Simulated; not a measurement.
# MnO (Fm-3m): the volume at zero pressure, part 3 of 3

Aim: the volume at which the pressure of MnO (Fm-3m) vanishes.

DFT PBE+U (U_eff = 3.9 eV on Mn 3d), scalar-relativistic, plane waves, PAW. Earlier steps stand in the parts before.

**5. Volume adjusted, run 4**

File input.yaml:

```yaml
crystal:
  lattice:
    - [0.0, 2.2664522245, 2.2664522245]
    - [2.2664522245, 0.0, 2.2664522245]
    - [2.2664522245, 2.2664522245, 0.0]
  atoms:
    - { symbol: Mn, position: [0.0, 0.0, 0.0], spin: 4.76 }
    - { symbol: O, position: [0.5, 0.5, 0.5] }
basis:
  ecutwfc: 420
  ecutrho_ratio: 4
kpoints:
  mp_grid: { grid: [12, 12, 12] }
hamiltonian:
  xc: pbe
  hubbard:
    sites:
      - { species: Mn, l: d, u_eff: 3.9, starting_ns: start.occupation_matrices }
    ns_hold: { iters: 6 }
scf:
  occupations: { method: gaussian, width: 0.05 }
  lower_state_search: "off"
output:
  forces: true
  stress: true
  eigenvalues: true
  populations: true
  hubbard: { sites: [{ species: Mn, l: d }] }
magnetization:
  spin_polarized: true
```

start.occupation_matrices holds the open shells' occupation matrices from the neighbouring geometry.

Command:

```
> dft run input.yaml --threads 2 --pin off --max-ram 5120MiB --backend cpu --events-out ev --progress --plain --runs-dir out
```

Output:

```text
Warning: RAYON_NUM_THREADS=2 ignored (pool sized by the plan → 2); use --threads N
Mn: projections on atomic orbitals take those of the free atom [Ne] 3s2 3p6 3d5 4s2, of charge +0.00 (hamiltonian.pseudopotentials.projection_atoms); the dataset's partial waves leave at most 9.0e-7 of an orbital's norm unspanned inside its sphere
O: projections on atomic orbitals take those of the free atom [He] 2s2 2p4, of charge +0.00 (hamiltonian.pseudopotentials.projection_atoms); the dataset's partial waves leave at most 1.9e-8 of an orbital's norm unspanned inside its sphere
hamiltonian.hubbard.sites[].starting_ns: atoms 0 take their starting occupation matrices from start.occupation_matrices, whose run converged (SHA-256 )
Engine: dft, aarch64-unknown-linux-gnu
Pseudopotentials: kind: paw
Pseudopotential: Mn, paw, valence charge 15, recommended cutoff 420 eV (normal), Mn.paw
Pseudopotential: O, paw, valence charge 6, recommended cutoff 420 eV (normal), O.paw
Functional definition: PBE
  parameter kappa = 0.804
  parameter beta = 0.06672455060314922
  exchange = pbe_x(kappa = kappa, mu = beta*pi^2/3)
  correlation = pbe_c(beta = beta)
Crystal: 2 atoms, lattice volume = 23.285 Å³
Basis set: ecut = 420 eV, 459 PW (Γ), exchange–correlation on 48×48×48 points (8 copies of the dense FFT grid, shifted against one another)
Bands: 17, of which v1, the nominal top of the filled ones, is band 11 counted from 1 (10 counted from 0)
Symmetry: 48 space group operations
Space group: Fm-3m (ITA 225), of the structure as read, at distance tolerance 2.9e-5 Å
Magnetic group: BNS 225.116 (UNI 1618), of the structure as read, at distance tolerance 2.9e-5 Å
k-points: 72 of 1728
Non-local potential: Mn, projectors of the file, l = 0: 3, l = 1: 2, l = 2: 3, l = 3: 1
Non-local potential: O, projectors of the file, l = 0: 2, l = 1: 2, l = 2: 1
PAW form: soft (Blöchl's): semilocal exchange-correlation on the pseudo side does not see the compensation charge
PAW one-centre angular grid: Mn, 590 points (default); XC on 64 Gauss nodes
PAW one-centre angular grid: O, 110 points (default); XC on 64 Gauss nodes
Initial density: superposition of atomic densities (chi_scale 0.1, normalization cell, long waves kept (reshape's long-wave potential 0.00 eV rms))
Starting moments: Σ|m| = 4.76 μB on 1 of 2 sites
Initial wavefunctions: pseudopotential atomic-orbital guess
Functional: x = pbe(κ = 0.804, μ = 0.2195149727645171), c = pbe(β = 0.06672455060314922)
SCF iter   1: F=—  HF=-4466.448398 eV  |F-HF|=—  |Δ(HF+E_count)|=         —  Δρ=9.17e-2 (↑9.17e-2 ↓9.10e-2)  dr2=5.82e0  dr2_m=1.50e-1  M=4.996 μB ∫|m|=4.996 μB  β_m=1.00  ethr=3.10e-3  ⟨swp⟩=3.8  Hψ=10026  notcnv=0
preconditioner: auto → none  [metal: Δε(μ)=0.047 eV  Ē_g=13.505 eV  σ=0.050 eV  W_gap=0.50  n_scr=8 (ndim 8)  ℏωp=27.7 eV  f_vac=0.000  D(μ)=0.14/eV (n_scr^D=0)  sad-step TF]
SCF iter   2: F=—  HF=-4465.706998 eV  |F-HF|=—  |Δ(HF+E_count)|=   7.41e-1  Δρ=5.28e-2 (↑5.28e-2 ↓2.06e-2)  dr2=1.03e0  dr2_m=7.79e-2  M=5.000 μB ∫|m|=5.000 μB  β_m=1.00  ethr=3.10e-3  ⟨swp⟩=2.8  Hψ=5791  notcnv=0  defer=236
SCF iter   3: F=—  HF=-4465.492667 eV  |F-HF|=—  |Δ(HF+E_count)|=   2.14e-1  Δρ=1.56e-2 (↑1.56e-2 ↓1.01e-2)  dr2=1.22e-1  dr2_m=6.03e-3  M=5.000 μB ∫|m|=5.000 μB  β_m=1.00  ethr=3.10e-3  ⟨swp⟩=3.1  Hψ=4715  notcnv=0  defer=234
SCF iter   4: F=—  HF=-4465.522009 eV  |F-HF|=—  |Δ(HF+E_count)|=   2.93e-2  Δρ=8.87e-3 (↑8.87e-3 ↓4.56e-3)  dr2=1.25e-2  dr2_m=2.37e-3  M=5.000 μB ∫|m|=5.000 μB  β_m=1.00  ethr=5.82e-4  ⟨swp⟩=2.5  Hψ=3793  notcnv=0  defer=234
SCF iter   5: F=—  HF=-4465.552641 eV  |F-HF|=—  |Δ(HF+E_count)|=   3.06e-2  Δρ=1.70e-3 (↑7.16e-4 ↓1.70e-3)  dr2=5.86e-4  dr2_m=2.26e-4  M=5.000 μB ∫|m|=5.000 μB  β_m=0.30  ethr=5.98e-5  ⟨swp⟩=2.2  Hψ=4911  notcnv=0  defer=234
Mixer restart at iter 5: flushing history
spin-set hold released at iteration 5 (site moments contracting): the magnetisation degrees of freedom join the quasi-Newton model from the next iteration; the mixer history was flushed
SCF iter   6: F=—  HF=-4465.560190 eV  |F-HF|=—  |Δ(HF+E_count)|=   7.55e-3  Δρ=9.40e-4 (↑9.40e-4 ↓8.31e-4)  dr2=1.68e-4  dr2_m=1.03e-4  M=5.000 μB ∫|m|=5.000 μB  β_m=0.64  ethr=2.79e-6  ⟨swp⟩=2.1  Hψ=3398  notcnv=0  defer=234
SCF iter   7: F=—  HF=-4465.568316 eV  |F-HF|=—  |Δ(HF+E_count)|=   8.13e-3  Δρ=1.88e-3 (↑1.63e-3 ↓1.88e-3)  dr2=2.40e-3  dr2_m=1.11e-5  M=5.000 μB ∫|m|=5.000 μB  β_m=0.64  ethr=8.01e-7  ⟨swp⟩=2.2  Hψ=4380  notcnv=0  defer=234
Mixer restart at iter 7: flushing history
SCF iter   8: F=—  HF=-4465.567740 eV  |F-HF|=—  |Δ(HF+E_count)|=         —  Δρ=1.72e-4 (↑1.72e-4 ↓1.51e-4)  dr2=1.82e-5  dr2_m=6.41e-7  M=5.000 μB ∫|m|=5.000 μB  β_m=0.64  ethr=8.01e-7  ⟨swp⟩=2.6  Hψ=3946  notcnv=0  defer=234
SCF iter   9: F=—  HF=-4465.567738 eV  |F-HF|=—  |Δ(HF+E_count)|=   1.24e-6  Δρ=2.48e-4 (↑2.48e-4 ↓1.96e-4)  dr2=3.10e-5  dr2_m=1.91e-6  M=5.000 μB ∫|m|=5.000 μB  β_m=0.48  ethr=8.68e-8  ⟨swp⟩=2.0  Hψ=3961  notcnv=0  defer=234
SCF iter  10: F=—  HF=-4465.567730 eV  |F-HF|=—  |Δ(HF+E_count)|=   8.40e-6  Δρ=5.82e-5 (↑5.82e-5 ↓3.25e-5)  dr2=1.82e-7  dr2_m=4.19e-7  M=5.000 μB ∫|m|=5.000 μB  β_m=0.59  ethr=8.68e-8  ⟨swp⟩=2.5  Hψ=3346  notcnv=0  defer=234
iter 11 did not close the SCF: its close was put off for a magnetic moment that had not settled (scf_convergence_deferred on its scf_iter line)
SCF iter  11: F=-4465.567730 eV  HF=-4465.567730 eV  |F-HF|=3.12e-8  |Δ(HF+E_count)|=   2.32e-7  Δρ=2.78e-5 (↑1.56e-5 ↓2.78e-5)  dr2=9.52e-8  dr2_m=7.99e-8  M=5.000 μB ∫|m|=5.000 μB  β_m=0.65  ethr=4.76e-10  ⟨swp⟩=6.6  Hψ=11470  notcnv=0
SCF iter  12: F=-4465.567730 eV  HF=-4465.567730 eV  |F-HF|=1.43e-9  |Δ(HF+E_count)|=   3.77e-8  Δρ=3.32e-6 (↑3.18e-6 ↓3.32e-6)  dr2=1.26e-10  dr2_m=2.18e-9  M=5.000 μB ∫|m|=5.000 μB  ethr=4.53e-10  ⟨swp⟩=2.3  Hψ=7889  notcnv=0
SCF 1 converged in 12 iterations: F = -4465.567730 eV  dr2 = 1.26e-10
SCF converged after 12 iterations
Magnetization: 5.0000 μB (13.0000 up, 8.0000 down)
Absolute magnetization: 5.0000 μB (∫|ρ↑−ρ↓|, with the PAW one-centre terms)
Spin contamination: 0.0056 ħ² per cell (⟨S²⟩ above its minimum at these occupations)
Per-site moments (μB) at R_I (Å): [(4.322891088611109, 0.9349115426062501), (0.16093808611023327, 0.9349115426062501)]
Free energy (F): -4465.567730 eV
Harris-Foulkes:  -4465.567730 eV  (|F-HF|=1.43e-9)
Internal energy: -4465.567688 eV  (E = F + TS)
E sigma→0 (E₀):  -4465.567709 eV
Entropy (-TS):   -0.000043 eV (-0.021 meV/atom)
Fermi energy:    11.687864 eV
--- Per-component energies (eV) ---
  E_band       = -276.039627
  E_kinetic    = 471.862980
  E_local      = -2296.955906  (includes V_loc(G=0)·N_el)
  E_nonlocal   = 303.312675
  E_hartree    = 918.187400
  E_xc         = -184.039283
  E_vxc        = -235.037147  (∫ρ·V_xc dr)
  E_hubbard    = 0.481798  (on-site DFT+U / exact-exchange correction)
  E_vhub       = -9.248020  (the Hubbard potential's part of the band-sum identity)
  E_paw        = -1466.169343  (= ΣΔE_a)
  E_vpaw       = -346.351364  (= ΣTr[D̂ρ^β])
  E_aug_tail   = 0.002403  (compensation charges beyond the density's cutoff)
  E_ewald      = -2212.250413
  E_smearing   = -0.000043  (= −TS)
  E_closure    = 0.000000  (closes the sum)
  Σ components = -4465.567730   (vs F -4465.567730, Δ=0.00e0)
--- Specified on-site occupations, and those of the state reported ---
  electrons in the specified blocks: 5.2361 specified, 5.2367 found
  site 0 (l=d) ↓: largest change of an orbital's occupation 0.0002; electrons 0.2494 specified, 0.2500 found; spectral distance 0.0003
  site 0 (l=d) ↑: largest change of an orbital's occupation 0.0000; electrons 4.9867 specified, 4.9867 found; spectral distance 0.0000
--- Forces (eV/Å), atoms counted from 1 ---
  atom   1  Mn    -0.00000000     0.00000000    -0.00000000
  atom   2  O      0.00000000    -0.00000000    -0.00000000
  max |Σ_I F_I| component: 1.91e-29 eV/Å
--- Stress (GPa, compression-positive) ---
        0.002336       0.000000       0.000000
        0.000000       0.002336       0.000000
        0.000000      -0.000000       0.002336
  P = ⅓ Tr σ = 0.0023 GPa (0.023 kbar)
--- Band table (eV; the first three rows and the last of 144) ---
  k-point 0 ↑: bands = ["-69.5508", "-38.2852", "-38.2852", "-38.2852", "-7.1029", "7.0394", "7.0394", "7.0394", "7.5236", "7.5236", "9.2317", "9.2317", "9.2317", "11.6505", "26.1076", "28.0912", "28.0912"]
  k-point 1 ↑: bands = ["-69.5504", "-38.2885", "-38.2857", "-38.2857", "-7.0480", "6.9046", "7.0241", "7.0241", "7.3334", "7.3334", "8.8586", "9.5129", "9.5129", "12.2161", "25.1982", "27.8232", "27.8232"]
  k-point 2 ↑: bands = ["-69.5497", "-38.2975", "-38.2869", "-38.2869", "-6.8941", "6.3946", "6.6935", "6.6935", "7.3067", "7.3067", "8.4622", "10.0819", "10.0819", "13.2912", "23.5357", "26.9281", "26.9281"]
  k-point 71 ↓: bands = ["-64.4842", "-33.3561", "-33.3561", "-33.3405", "-5.7622", "7.3365", "7.3365", "7.8594", "15.4122", "15.4122", "16.0038", "16.5714", "16.6428", "20.9024", "21.8582", "21.8582", "24.3706"]
Occupation matrices written to <dir>
--- Löwdin populations: 2 sites ---
  site symbol       q [e]    m [muB]
     0     Mn     13.7429     4.7759
     1      O      7.1264     0.2019
  spilling = 0.006224 (of n_electrons = 21.000000)
--- Occupation matrices: 1 shell (run DFT+U table (all-electron-ortho-atomic); ε = 1.34e-3) ---
  Mn0 d_3D: site group Oh (m-3m)
  Mn0 d_3D up     Tr n = 4.9867  λ = 0.995 0.995 0.999 0.999 0.999  [2× z2 0.50 (Eg 1.00) Eg(1.00) | 3× xz 0.33 (T2g 1.00) T2g(1.00)]
  Mn0 d_3D dn     Tr n = 0.2500  λ = 0.028 0.028 0.028 0.083 0.083  [3× xz 0.33 (T2g 1.00) T2g(1.00) | 2× z2 0.50 (Eg 1.00) Eg(1.00)]
  specified occupation → Mn0 d_3D up: matrix, ‖Δ‖_F = 0.0000, Tr Δ = +0.0000, displaced = 0.0000, d_λ = 0.0000; orbital distance = 0.0000
  specified occupation → Mn0 d_3D dn: matrix, ‖Δ‖_F = 0.0003, Tr Δ = -0.0007, displaced = 0.0003, d_λ = 0.0003; orbital distance = 0.0000
  Tr n, λ and their labels are of the run-group-symmetrised matrices; stabiliser: 48 of 96 elements of G0×{1,Θ} (closed), max defect 2.4e-15 at τ = 2.8e-4
```

Wall time 3.8 s (2 threads of Arm Neoverse V1, shared host); peak memory 0.33 GiB.

In short: volume 11.642 Å³/atom, pressure 0.00 GPa, mesh gap 0.02 eV, moments in the atoms' spheres Mn 4.32; O 0.16 μB.

**6. The runs together**

| run | functional | volume (Å³/atom) | pressure (GPa) | energy from the first of its functional (meV/atom) | k mesh |
| --- | --- | --- | --- | --- | --- |
| 1 | PBE | 10.985 | 9.30 | 0.0 | 5×5×5 |
| 2 | PBE | 10.985 | 9.31 | -1.9 | 12×12×12 |
| 3 | PBE | 11.667 | -0.30 | -20.0 | 12×12×12 |
| 4 | PBE | 11.642 | 0.00 | -20.0 | 12×12×12 |

**7. Summary of results**

The summary covers parts 1 to 3. Changes of volume or cell count from the first structure of part 1.

```
              quantity                                                                      value
                volume                                                             11.642 Å³/atom
              pressure                                                                   0.00 GPa
     conventional cell  a = 4.533 Å, b = 4.533 Å, c = 4.533 Å, α = 90.00°, β = 90.00°, γ = 90.00°
       gap on the mesh                                                                    0.02 eV
moments in the spheres                                                         Mn 4.32; O 0.16 μB
```

The volume went from 10.99 to 11.64 Å³/atom (+6.0 %), where 0.00 GPa is left. Only the order of the starting moments is followed; others weren't tried in this session. Open d and f shells can converge to several self-consistent states; these numbers belong to the ones reached here.
